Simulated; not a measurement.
**H4C: candidate structures**

Aim: relax 2 candidate structures of H4C by the same steps and rank them by energy.

Computed with an electronic-structure code (DFT PBE, scalar-relativistic, plane waves, PAW, unless a step's input says otherwise).

3 further runs of the same task are left out: 3 set aside as unsound or not needed.

## (1) The system as given

The structure is cubic, space group I-43m (No. 217). Conventional cell: a = 4.958 Å, b = 4.958 Å, c = 4.958 Å, α = 90.00°, β = 90.00°, γ = 90.00°. H (site symmetry 3m) is surrounded by 1 C at 1.09 Å. C (site symmetry -43m) is surrounded by 4 H at 1.09 Å.

Coordinates:

```
H C
1.0
    -2.47892    2.47892    2.47892
     2.47892   -2.47892    2.47892
     2.47892    2.47892   -2.47892
H C
4 1
Direct
  0.00000 0.00000 0.74631
  0.74631 0.00000 0.00000
  0.00000 0.74631 0.00000
  0.25369 0.25369 0.25369
  0.00000 0.00000 0.00000
```

This is candidate A: structure listed in a database for this formula (I-43m, No. 217).

## (2) Quick check of gap, pressure and forces (candidate A)

input.yaml

```yaml
crystal:
  lattice:
    - [-2.4789246809, 2.4789246809, 2.4789246809]
    - [2.4789246809, -2.4789246809, 2.4789246809]
    - [2.4789246809, 2.4789246809, -2.4789246809]
  atoms:
    - { symbol: H, position: [0.0, 0.0, 0.74631287] }
    - { symbol: H, position: [0.74631287, 0.0, 0.0] }
    - { symbol: H, position: [0.0, 0.74631287, 0.0] }
    - { symbol: H, position: [0.25368713, 0.25368713, 0.25368713] }
    - { symbol: C, position: [0.0, 0.0, 0.0] }
basis:
  ecutwfc: 420
kpoints:
  mp_grid: { grid: [6, 6, 6] }
hamiltonian:
  xc: pbe
scf:
  occupations: { method: gaussian, width: 0.1 }
  lower_state_search: "off"
output:
  forces: true
  stress: true
  eigenvalues: true
```

Command:

```console
$ dft run input.yaml --threads 1 --pin off --max-ram 2560MiB --backend cpu --events-out ev --progress --plain --runs-dir out
```

Log, cut to the lines that bear on the results:

```text
Warning: RAYON_NUM_THREADS=1 ignored (pool sized by the plan → 1); use --threads N
[...]
Pseudopotentials: kind: paw
Pseudopotential: H, paw, valence charge 1, recommended cutoff 420 eV (normal), H.paw
Pseudopotential: C, paw, valence charge 4, recommended cutoff 420 eV (normal), C.paw
Functional definition: PBE
[...]
Crystal: 5 atoms, lattice volume = 60.933 Å³
Basis set: ecut = 420 eV, 1205 PW (Γ), exchange–correlation on 60×60×60 points (8 copies of the dense FFT grid, shifted against one another)
Bands: 9, of which v1, the nominal top of the filled ones, is band 4 counted from 1 (3 counted from 0)
Symmetry: 24 space group operations
Space group: I-43m (ITA 217), of the structure as read, at distance tolerance 3.9e-5 Å
[...]
SCF converged after 6 iterations
Free energy (F): -315.736826 eV
[...]
E sigma→0 (E₀):  -315.736826 eV
Fermi energy:    -2.670222 eV
[...]
--- Forces (eV/Å), atoms counted from 1 ---
  atom   1  H     -0.12220772    -0.12220772     0.12220772
  atom   2  H      0.12220772    -0.12220772    -0.12220772
  atom   3  H     -0.12220772     0.12220772    -0.12220772
  atom   4  H      0.12220772     0.12220772     0.12220772
  atom   5  C      0.00000000    -0.00000000    -0.00000000
[...]
--- Stress (GPa, compression-positive) ---
        0.889972       0.000000       0.000000
       -0.000000       0.889972      -0.000000
        0.000000       0.000000       0.889972
  P = ⅓ Tr σ = 0.8900 GPa (8.900 kbar)
--- Band table (eV; the first three rows and the last of 16) ---
  k-point 0: bands = ["-14.6794", "-6.5201", "-6.5201", "-6.5201", "1.1778", "6.0216", "6.0216", "6.0216"]
[...]
```

It took 0.71 s on 1 thread of Arm Neoverse V2, shared host; peak memory 0.27 GiB.

From the probe: pressure 0.9 GPa, largest force 0.21 eV/Å, gap on this mesh 7.70 eV.

## (3) The relaxation (candidate A)

input.yaml, as its differences from that of step 2:

```diff
@@ -18,4 +18,3 @@
 scf:
-  occupations: { method: gaussian, width: 0.1 }
-  lower_state_search: "off"
+  occupations: { method: gaussian, width: 0.02 }
 output:
@@ -24 +23,6 @@
   eigenvalues: true
+relax:
+  adjacent_minimum: "off"
+  f_tol: 0.01
+  max_steps: 80
+  cell: { stress_tol: 0.05 }
```

Command:

```console
$ dft run input.yaml --threads 1 --pin off --max-ram 2560MiB --backend cpu --events-out ev --progress --plain --runs-dir out
```

Log:

```text
Warning: RAYON_NUM_THREADS=1 ignored (pool sized by the plan → 1); use --threads N
Engine: dft, aarch64-unknown-linux-gnu
[... 4 set-up lines as earlier in the session ...]
  parameter kappa = 0.804
  parameter beta = 0.06672455060314922
  exchange = pbe_x(kappa = kappa, mu = beta*pi^2/3)
  correlation = pbe_c(beta = beta)
Crystal: 5 atoms, lattice volume = 60.933 Å³
Basis set: ecut = 420 eV, 1205 PW (Γ), exchange–correlation on 60×60×60 points (8 copies of the dense FFT grid, shifted against one another)
Bands: 9, of which v1, the nominal top of the filled ones, is band 4 counted from 1 (3 counted from 0)
[... 2 set-up lines as earlier in the session ...]
k-points: 16 of 216 (time reversal used)
Non-local potential: H, projectors of the file, l = 0: 2, l = 1: 1
Non-local potential: C, projectors of the file, l = 0: 2, l = 1: 2, l = 2: 1
PAW form: soft (Blöchl's): semilocal exchange-correlation on the pseudo side does not see the compensation charge
PAW one-centre angular grid: H, 110 points (default); XC on 64 Gauss nodes
PAW one-centre angular grid: C, 110 points (default); XC on 64 Gauss nodes
Initial density: superposition of atomic densities (neutral atoms: chi_scale 0, normalization atom), corrected by the library's trained network
Initial wavefunctions: pseudopotential atomic-orbital guess
Functional: x = pbe(κ = 0.804, μ = 0.2195149727645171), c = pbe(β = 0.06672455060314922)
SCF iter   1: F=—  HF=-315.735290 eV  |F-HF|=—  |Δ(HF+E_count)|=         —  Δρ=1.21e-3  dr2=3.71e-4  ethr=1.77e-3  ⟨swp⟩=4.7  Hψ=982  notcnv=0
preconditioner: auto → none  [insulator: Δε(μ)=7.691 eV  Ē_g=14.609 eV  σ=0.020 eV  W_gap=1.00  n_scr=12 (ndim 8)  ℏωp=13.5 eV  f_vac=0.236  D(μ)=0.00/eV (n_scr^D=0)  ε∞_Penn≈1.8]
SCF iter   2: F=—  HF=-315.736459 eV  |F-HF|=—  |Δ(HF+E_count)|=   1.17e-3  Δρ=6.37e-4  dr2=1.10e-4  ethr=4.64e-6  ⟨swp⟩=2.0  Hψ=400  notcnv=0  defer=16
SCF iter   3: F=—  HF=-315.736832 eV  |F-HF|=—  |Δ(HF+E_count)|=   3.73e-4  Δρ=2.08e-4  dr2=3.02e-5  ethr=1.38e-6  ⟨swp⟩=2.0  Hψ=241  notcnv=0  defer=16
SCF iter   4: F=—  HF=-315.736827 eV  |F-HF|=—  |Δ(HF+E_count)|=   4.84e-6  Δρ=8.55e-5  dr2=2.07e-6  ethr=3.77e-7  ⟨swp⟩=2.1  Hψ=179  notcnv=0  defer=16
SCF iter   5: F=—  HF=-315.736826 eV  |F-HF|=—  |Δ(HF+E_count)|=   4.55e-7  Δρ=5.10e-5  dr2=7.52e-7  ethr=2.58e-8  ⟨swp⟩=1.1  Hψ=130  notcnv=0  defer=16
SCF iter   6: F=-315.736826 eV  HF=-315.736826 eV  |F-HF|=5.15e-9  |Δ(HF+E_count)|=   4.37e-8  Δρ=1.07e-5  dr2=2.33e-8  ethr=1.25e-9  ⟨swp⟩=6.1  Hψ=726  notcnv=0
SCF 1 converged in 6 iterations: F = -315.736826 eV  dr2 = 2.33e-8
relax step   1: F+E_penalty+E_count = -315.73682631 eV  Δ(F+E_penalty+E_count) = +0.000e0 eV  max|allowed force component| = 1.222e-1 eV/Å  Δτ_max = 0.0000 Å  P = +0.890 GPa  Ω = 60.933 Å³  (6 SCF iters, dr2 threshold 1.00e-7 eV, accepted)
Crystal: 5 atoms, lattice volume = 61.304 Å³
Initial density: handed on by an earlier stage of this run
Initial wavefunctions: those handed on with the density
iter 1 solved again at ethr=3.09e-5 eV; its pass at ethr=3.10e-3 eV (dr2=2.47e-3 eV) is discarded
SCF iter   1: F=—  HF=-315.739723 eV  |F-HF|=—  |Δ(HF+E_count)|=         —  Δρ=1.75e-3  dr2=2.51e-3  ethr=3.09e-5  ⟨swp⟩=1.0  Hψ=1083  notcnv=0
preconditioner: auto → none  [insulator: Δε(μ)=7.621 eV  Ē_g=14.516 eV  σ=0.020 eV  W_gap=1.00  n_scr=12 (ndim 8)  ℏωp=13.4 eV  f_vac=0.241  D(μ)=0.00/eV (n_scr^D=0)  ε∞_Penn≈1.9]
SCF iter   2: F=—  HF=-315.738945 eV  |F-HF|=—  |Δ(HF+E_count)|=   7.78e-4  Δρ=6.50e-4  dr2=1.89e-4  ethr=3.09e-5  ⟨swp⟩=2.1  Hψ=279  notcnv=0
SCF iter   3: F=—  HF=-315.738896 eV  |F-HF|=—  |Δ(HF+E_count)|=   4.85e-5  Δρ=1.92e-4  dr2=1.18e-5  ethr=2.37e-6  ⟨swp⟩=2.3  Hψ=197  notcnv=0
SCF iter   4: F=-315.738894 eV  HF=-315.738894 eV  |F-HF|=3.47e-8  |Δ(HF+E_count)|=   2.65e-6  Δρ=1.84e-5  dr2=1.48e-7  ethr=6.25e-9  ⟨swp⟩=4.3  Hψ=861  notcnv=0
SCF 2 converged in 4 iterations: F = -315.738894 eV  dr2 = 1.48e-7
relax step   2: F+E_penalty+E_count = -315.73889377 eV  Δ(F+E_penalty+E_count) = -2.067e-3 eV  max|allowed force component| = 3.568e-2 eV/Å  Δτ_max = 0.0023 Å  P = +0.305 GPa  Ω = 61.304 Å³  energy of the carried Pulay correction = -5.724e-4 eV  (4 SCF iters, dr2 threshold 5.00e-7 eV, accepted)
Crystal: 5 atoms, lattice volume = 61.788 Å³
iter 1 solved again at ethr=1.29e-5 eV; its pass at ethr=3.10e-3 eV (dr2=1.03e-3 eV) is discarded
SCF iter   1: F=—  HF=-315.738942 eV  |F-HF|=—  |Δ(HF+E_count)|=         —  Δρ=1.07e-3  dr2=1.09e-3  ethr=1.29e-5  ⟨swp⟩=1.0  Hψ=1078  notcnv=0
preconditioner: auto → none  [insulator: Δε(μ)=7.613 eV  Ē_g=14.487 eV  σ=0.020 eV  W_gap=1.00  n_scr=12 (ndim 8)  ℏωp=13.4 eV  f_vac=0.246  D(μ)=0.00/eV (n_scr^D=0)  ε∞_Penn≈1.9]
SCF iter   2: F=—  HF=-315.738593 eV  |F-HF|=—  |Δ(HF+E_count)|=   3.49e-4  Δρ=5.22e-4  dr2=1.15e-4  ethr=1.29e-5  ⟨swp⟩=2.1  Hψ=274  notcnv=0
SCF iter   3: F=—  HF=-315.738566 eV  |F-HF|=—  |Δ(HF+E_count)|=   2.63e-5  Δρ=1.54e-4  dr2=1.18e-5  ethr=1.44e-6  ⟨swp⟩=2.4  Hψ=199  notcnv=0
SCF iter   4: F=—  HF=-315.738562 eV  |F-HF|=—  |Δ(HF+E_count)|=   3.82e-6  Δρ=1.85e-5  dr2=2.33e-7  ethr=1.47e-7  ⟨swp⟩=2.1  Hψ=201  notcnv=0
SCF iter   5: F=-315.738562 eV  HF=-315.738562 eV  |F-HF|=3.99e-9  |Δ(HF+E_count)|=   2.63e-8  Δρ=3.81e-6  dr2=7.16e-9  ethr=2.90e-9  ⟨swp⟩=5.2  Hψ=728  notcnv=0
SCF 3 converged in 5 iterations: F = -315.738562 eV  dr2 = 7.16e-9
relax step   3: F+E_penalty+E_count = -315.73856243 eV  Δ(F+E_penalty+E_count) = +3.313e-4 eV  max|allowed force component| = 3.251e-3 eV/Å  Δτ_max = 0.0008 Å  P = +0.027 GPa  Ω = 61.788 Å³  energy of the carried Pulay correction = -1.313e-3 eV  (5 SCF iters, dr2 threshold 2.32e-7 eV, accepted)
Crystal: 5 atoms, lattice volume = 62.123 Å³
iter 1 solved again at ethr=2.30e-6 eV; its pass at ethr=3.10e-3 eV (dr2=1.84e-4 eV) is discarded
SCF iter   1: F=—  HF=-315.738191 eV  |F-HF|=—  |Δ(HF+E_count)|=         —  Δρ=4.67e-4  dr2=1.85e-4  ethr=2.30e-6  ⟨swp⟩=1.0  Hψ=1078  notcnv=0
preconditioner: auto → none  [insulator: Δε(μ)=7.626 eV  Ē_g=14.488 eV  σ=0.020 eV  W_gap=1.00  n_scr=12 (ndim 8)  ℏωp=13.3 eV  f_vac=0.247  D(μ)=0.00/eV (n_scr^D=0)  ε∞_Penn≈1.8]
SCF iter   2: F=—  HF=-315.738136 eV  |F-HF|=—  |Δ(HF+E_count)|=   5.49e-5  Δρ=2.75e-4  dr2=2.97e-5  ethr=2.30e-6  ⟨swp⟩=2.5  Hψ=200  notcnv=0
SCF iter   3: F=—  HF=-315.738130 eV  |F-HF|=—  |Δ(HF+E_count)|=   5.91e-6  Δρ=7.60e-5  dr2=3.42e-6  ethr=3.71e-7  ⟨swp⟩=2.4  Hψ=206  notcnv=0
SCF iter   4: F=—  HF=-315.738129 eV  |F-HF|=—  |Δ(HF+E_count)|=   6.67e-7  Δρ=1.53e-5  dr2=4.33e-8  ethr=4.28e-8  ⟨swp⟩=2.0  Hψ=200  notcnv=0
SCF iter   5: F=—  HF=-315.738129 eV  |F-HF|=—  |Δ(HF+E_count)|=   1.28e-7  Δρ=2.16e-6  dr2=2.71e-9  ethr=5.41e-10  ⟨swp⟩=2.6  Hψ=210  notcnv=0
SCF iter   6: F=-315.738129 eV  HF=-315.738129 eV  |F-HF|=6.82e-12  |Δ(HF+E_count)|=  8.18e-10  Δρ=1.73e-7  dr2=1.33e-11  ethr=1.00e-12  ⟨swp⟩=3.9  Hψ=574  notcnv=0
SCF 4 converged in 6 iterations: F = -315.738129 eV  dr2 = 1.33e-11
relax step   4: F+E_penalty+E_count = -315.73812893 eV  Δ(F+E_penalty+E_count) = +4.335e-4 eV  max|allowed force component| = 6.501e-3 eV/Å  Δτ_max = 0.0018 Å  P = -0.011 GPa  Ω = 62.123 Å³  energy of the carried Pulay correction = -1.823e-3 eV  (6 SCF iters, accepted)
Crystal: 5 atoms, lattice volume = 62.719 Å³
iter 1 solved again at ethr=6.04e-6 eV; its pass at ethr=3.10e-3 eV (dr2=4.83e-4 eV) is discarded
SCF iter   1: F=—  HF=-315.737445 eV  |F-HF|=—  |Δ(HF+E_count)|=         —  Δρ=7.92e-4  dr2=4.61e-4  ethr=6.04e-6  ⟨swp⟩=1.2  Hψ=1092  notcnv=0
preconditioner: auto → none  [insulator: Δε(μ)=7.614 eV  Ē_g=14.460 eV  σ=0.020 eV  W_gap=1.00  n_scr=12 (ndim 8)  ℏωp=13.3 eV  f_vac=0.257  D(μ)=0.00/eV (n_scr^D=0)  ε∞_Penn≈1.8]
SCF iter   2: F=—  HF=-315.737313 eV  |F-HF|=—  |Δ(HF+E_count)|=   1.32e-4  Δρ=4.58e-4  dr2=8.16e-5  ethr=5.76e-6  ⟨swp⟩=2.4  Hψ=205  notcnv=0
SCF iter   3: F=—  HF=-315.737298 eV  |F-HF|=—  |Δ(HF+E_count)|=   1.50e-5  Δρ=1.16e-4  dr2=9.74e-6  ethr=1.02e-6  ⟨swp⟩=2.4  Hψ=203  notcnv=0
SCF iter   4: F=—  HF=-315.737296 eV  |F-HF|=—  |Δ(HF+E_count)|=   1.45e-6  Δρ=2.95e-5  dr2=1.61e-7  ethr=1.22e-7  ⟨swp⟩=2.0  Hψ=203  notcnv=0
SCF iter   5: F=—  HF=-315.737296 eV  |F-HF|=—  |Δ(HF+E_count)|=   1.02e-7  Δρ=6.14e-6  dr2=1.92e-8  ethr=2.02e-9  ⟨swp⟩=2.1  Hψ=194  notcnv=0
SCF iter   6: F=—  HF=-315.737296 eV  |F-HF|=—  |Δ(HF+E_count)|=   5.77e-9  Δρ=7.37e-7  dr2=2.83e-10  ethr=2.41e-10  ⟨swp⟩=2.3  Hψ=197  notcnv=0
SCF iter   7: F=-315.737296 eV  HF=-315.737296 eV  |F-HF|=5.63e-12  |Δ(HF+E_count)|=  3.29e-11  Δρ=1.20e-7  dr2=8.53e-12  ethr=1.00e-12  ⟨swp⟩=5.0  Hψ=442  notcnv=0
SCF 5 converged in 7 iterations: F = -315.737296 eV  dr2 = 8.53e-12
relax step   5: F+E_penalty+E_count = -315.73729621 eV  Δ(F+E_penalty+E_count) = +8.327e-4 eV  max|allowed force component| = 2.967e-3 eV/Å  Δτ_max = 0.0036 Å  P = -0.017 GPa  Ω = 62.719 Å³  energy of the carried Pulay correction = -2.722e-3 eV  (7 SCF iters, accepted)
Initial wavefunctions: pseudopotential atomic-orbital guess (no wavefunctions were taken with the density)
iter 1 solved again at ethr=1.81e-7 eV; its pass at ethr=3.10e-3 eV (dr2=1.45e-5 eV) is discarded
SCF iter   1: F=—  HF=-315.738974 eV  |F-HF|=—  |Δ(HF+E_count)|=         —  Δρ=1.84e-4  dr2=1.37e-6  ethr=1.81e-7  ⟨swp⟩=3.2  Hψ=1402  notcnv=0
preconditioner: auto → none  [insulator: Δε(μ)=7.628 eV  Ē_g=14.473 eV  σ=0.020 eV  W_gap=1.00  n_scr=12 (ndim 8)  ℏωp=13.3 eV  f_vac=0.247  D(μ)=0.00/eV (n_scr^D=0)  ε∞_Penn≈1.8]
SCF iter   2: F=—  HF=-315.739930 eV  |F-HF|=—  |Δ(HF+E_count)|=   9.57e-4  Δρ=9.31e-5  dr2=3.28e-7  ethr=1.72e-8  ⟨swp⟩=2.0  Hψ=287  notcnv=0
SCF iter   3: F=—  HF=-315.740284 eV  |F-HF|=—  |Δ(HF+E_count)|=   3.54e-4  Δρ=1.40e-5  dr2=4.49e-8  ethr=4.10e-9  ⟨swp⟩=2.0  Hψ=213  notcnv=0
SCF iter   4: F=—  HF=-315.740290 eV  |F-HF|=—  |Δ(HF+E_count)|=   5.79e-6  Δρ=1.35e-6  dr2=7.67e-10  ethr=5.62e-10  ⟨swp⟩=2.1  Hψ=207  notcnv=0
SCF iter   5: F=-315.740290 eV  HF=-315.740290 eV  |F-HF|=4.33e-10  |Δ(HF+E_count)|=  8.06e-10  Δρ=4.42e-7  dr2=3.57e-11  ethr=1.00e-12  ⟨swp⟩=3.1  Hψ=538  notcnv=0
SCF 6 converged in 5 iterations: F = -315.740290 eV  dr2 = 3.57e-11
relax step   6: F+E_penalty+E_count = -315.74028986 eV  Δ(F+E_penalty+E_count) = -2.994e-3 eV  max|allowed force component| = 4.322e-3 eV/Å  Δτ_max = 0.0000 Å  P = +0.021 GPa  Ω = 62.719 Å³  stress off target by 2.10e-2 GPa  SCF on the basis re-selected at this cell (its energy is not comparable with the rows above)  (5 SCF iters)
basis re-selected at this cell: Δ(F+E_penalty+E_count) = -2.994e-3 eV, ΔP = +0.038 GPa vs the last step (what re-selecting the basis moved, of the pressure what is left beyond the Pulay correction that the steps carried, after the strain that the cell walked since its last selection, with what the two solves' SCF thresholds leave and, on support functions, any second-order correction that the steps lacked; it is no measure of the basis error at this ecutwfc). This SCF's stress stands 2.10e-2 GPa from its target on what of the cell is left free (relax.cell.stress_tol is 5.00e-2 GPa) and its largest allowed force component is 4.32e-3 eV/Å (relax.f_tol is 1.00e-2 eV/Å): within both
SCF converged after 5 iterations
Free energy (F): -315.740290 eV
Harris-Foulkes:  -315.740290 eV  (|F-HF|=4.33e-10)
Internal energy: -315.740290 eV  (E = F + TS)
E sigma→0 (E₀):  -315.740290 eV
Fermi energy:    -2.763138 eV
--- Per-component energies (eV) ---
  E_band       = -70.372781
  E_kinetic    = 146.344894
  E_local      = -369.673465  (includes V_loc(G=0)·N_el)
  E_nonlocal   = 33.971418
  E_hartree    = 117.336445
  E_xc         = -84.116625
  E_vxc        = -105.848639  (∫ρ·V_xc dr)
  E_paw        = -101.788259  (= ΣΔE_a)
  E_vpaw       = -9.834451  (= ΣTr[D̂ρ^β])
  E_aug_tail   = -0.005443  (compensation charges beyond the density's cutoff)
  E_ewald      = -57.809254
  E_smearing   = -0.000000  (= −TS)
  E_closure    = -0.000000  (closes the sum)
  Σ components = -315.740290   (vs F -315.740290, Δ=0.00e0)
--- Forces (eV/Å), atoms counted from 1 ---
  atom   1  H      0.00432209     0.00432209    -0.00432209
  atom   2  H     -0.00432209     0.00432209     0.00432209
  atom   3  H      0.00432209    -0.00432209     0.00432209
  atom   4  H     -0.00432209    -0.00432209    -0.00432209
  atom   5  C      0.00000000     0.00000000    -0.00000000
  max |Σ_I F_I| component: 6.59e-17 eV/Å
--- Stress (GPa, compression-positive) ---
        0.020981       0.000000       0.000000
       -0.000000       0.020981       0.000000
        0.000000       0.000000       0.020981
  P = ⅓ Tr σ = 0.0210 GPa (0.210 kbar)
--- Band table (eV; the first three rows and the last of 16) ---
  k-point 0: bands = ["-14.6834", "-6.5801", "-6.5801", "-6.5801", "1.0538", "5.8603", "5.8603", "5.8603", "9.8274"]
  k-point 1: bands = ["-14.6357", "-6.7746", "-6.6429", "-6.5833", "1.4936", "5.4724", "5.5768", "6.3539", "8.5671"]
  k-point 2: bands = ["-14.5364", "-7.1382", "-6.7638", "-6.5901", "2.4713", "4.8350", "4.9037", "7.6765", "8.6912"]
  k-point 15: bands = ["-14.3482", "-7.1031", "-7.1031", "-7.1031", "4.2744", "4.2744", "7.0503", "7.0503", "7.0503"]
--- Relaxed structure (5 steps of the walk, 5 accepted, 1 SCFs on fresh bases) ---
  F+E_penalty+E_count = -315.74028986 eV   max|allowed force component| = 4.322e-3 eV/Å   (the final SCF, on the basis selected at the relaxed cell)
  cell:  # Å, volume = 62.7190 Å³
    - [-2.5029167928082017, 2.5029167928082017, 2.5029167928082017]
    - [2.5029167928082017, -2.5029167928082017, 2.5029167928082017]
    - [2.5029167928082017, 2.5029167928082017, -2.5029167928082017]
  atoms:
    - { symbol: H, position: [0.0, 0.0, 0.7472111031882687] }
    - { symbol: H, position: [0.7472111031882687, 0.0, 0.0] }
    - { symbol: H, position: [0.0, 0.7472111031882687, 0.0] }
    - { symbol: H, position: [0.25278889681173133, 0.25278889681173133, 0.25278889681173133] }
    - { symbol: C, position: [9.840778571806847e-20, 5.467099206559372e-20, 1.749471746099005e-20] }
```

It took 5.5 s on 1 thread of Arm Neoverse V2, shared host; peak memory 0.28 GiB.

Step by step:

```
step  E - E(step 1) (eV/cell)  largest force component (eV/Å)  pressure (GPa)  volume (Å³)
   1                   0.0000                          0.1222            0.89        60.93
   2                  -0.0021                          0.0357            0.30        61.30
   3                  -0.0017                          0.0033            0.03        61.79
   4                  -0.0013                          0.0065           -0.01        62.12
   5                  -0.0005                          0.0030           -0.02        62.72
   6                  -0.0035                          0.0043            0.02        62.72
```

Step 1 is the start. Step 6 repeats the geometry before it on a plane-wave basis chosen anew for that cell, so its energy need not be comparable with the rows above.

Lengths and angles in the start's conventional setting:

|  | before | after | change |
| --- | --- | --- | --- |
| a (Å) | 4.958 | 5.006 | +1.0 % |
| b (Å) | 4.958 | 5.006 | +1.0 % |
| c (Å) | 4.958 | 5.006 | +1.0 % |
| volume (Å³/atom) | 12.19 | 12.54 | +2.9 % |
| shortest distance (Å) | 1.089 | 1.096 | +0.6 % |
| space group (0.01 Å) | I-43m | I-43m | same |

Forces and stress were held to the start's 24 operations: a distortion of lower symmetry was not tested.

## (4) A further run, with the input changed

input.yaml

```yaml
crystal:
  lattice:
    - [-2.5029167928, 2.5029167928, 2.5029167928]
    - [2.5029167928, -2.5029167928, 2.5029167928]
    - [2.5029167928, 2.5029167928, -2.5029167928]
  atoms:
    - { symbol: H, position: [0.0, 0.0, 0.7472111032] }
    - { symbol: H, position: [0.7472111032, 0.0, 0.0] }
    - { symbol: H, position: [0.0, 0.7472111032, 0.0] }
    - { symbol: H, position: [0.2527888968, 0.2527888968, 0.2527888968] }
    - { symbol: C, position: [0.0, 0.0, 0.0] }
basis:
  ecutwfc: 420
kpoints:
  mp_grid: { grid: [6, 6, 6] }
hamiltonian:
  xc: pbe
  hubbard: { sites: [{ species: C, l: f, u_eff: 30.0 }] }
scf:
  occupations: { method: gaussian, width: 0.02 }
  max_iter: 80
output:
  forces: true
  eigenvalues: true
  stress: true
```

Command:

```console
$ dft run input.yaml --threads 1 --pin off --max-ram 2560MiB --backend cpu --events-out ev --progress --plain --runs-dir out
```

Log:

```text
Error: inconsistent input (hamiltonian.hubbard.sites[].l, hamiltonian.hubbard.sites[].shell): the file of C doesn't list 4f, and it can't be added: PBE doesn't bind the shell 4f of the free atom, whose level lies at +1.13 eV. Type an atom or ion with it (hamiltonian.pseudopotentials.projection_atoms), take another file or name another shell
```

It took 0.06 s on 1 thread of Arm Neoverse V2, shared host; peak memory 0.067 GiB.

## (5) Reading the log

The run ended at the input check. Its message: «inconsistent input (hamiltonian.hubbard.sites[].l, hamiltonian.hubbard.sites[].shell): the file of C doesn't list 4f, and it can't be added: PBE doesn't bind the shell 4f of the free atom, whose level lies at +1.13 eV ...»

In the input, hamiltonian.hubbard.sites is [{species: C, l: f, u_eff: 30.0}]. The Hubbard term names a species or shell that the system's potentials don't have.

The cure: delete hamiltonian.hubbard.sites.

## (6) Candidate B: SnF4 type (I4/mmm, No. 139)

Symmetry: I4/mmm, No. 139, tetragonal system. Conventional cell: a = 3.725 Å, b = 3.725 Å, c = 7.294 Å, α = 90.00°, β = 90.00°, γ = 90.00°. H (site symmetry 4mm) has 1 C at 1.73 Å as nearest neighbours. Around H (site symmetry mmm) lie 2 C at 1.86 Å. Around C (site symmetry 4/mmm) lie 6 H at 1.73 to 1.86 Å.

```xyz
5
Lattice="-1.8625 1.8625 3.6468 1.8625 -1.8625 3.6468 1.8625 1.8625 -3.6468" Properties=species:S:1:pos:R:3 pbc="T T T"
H     0.0000    0.0000    1.7286
H     0.0000    0.0000    5.5650
H     0.0000    1.8625    0.0000
H     1.8625    0.0000    0.0000
C     0.0000    0.0000    0.0000
```

(Part 1 of 3 ends here.)
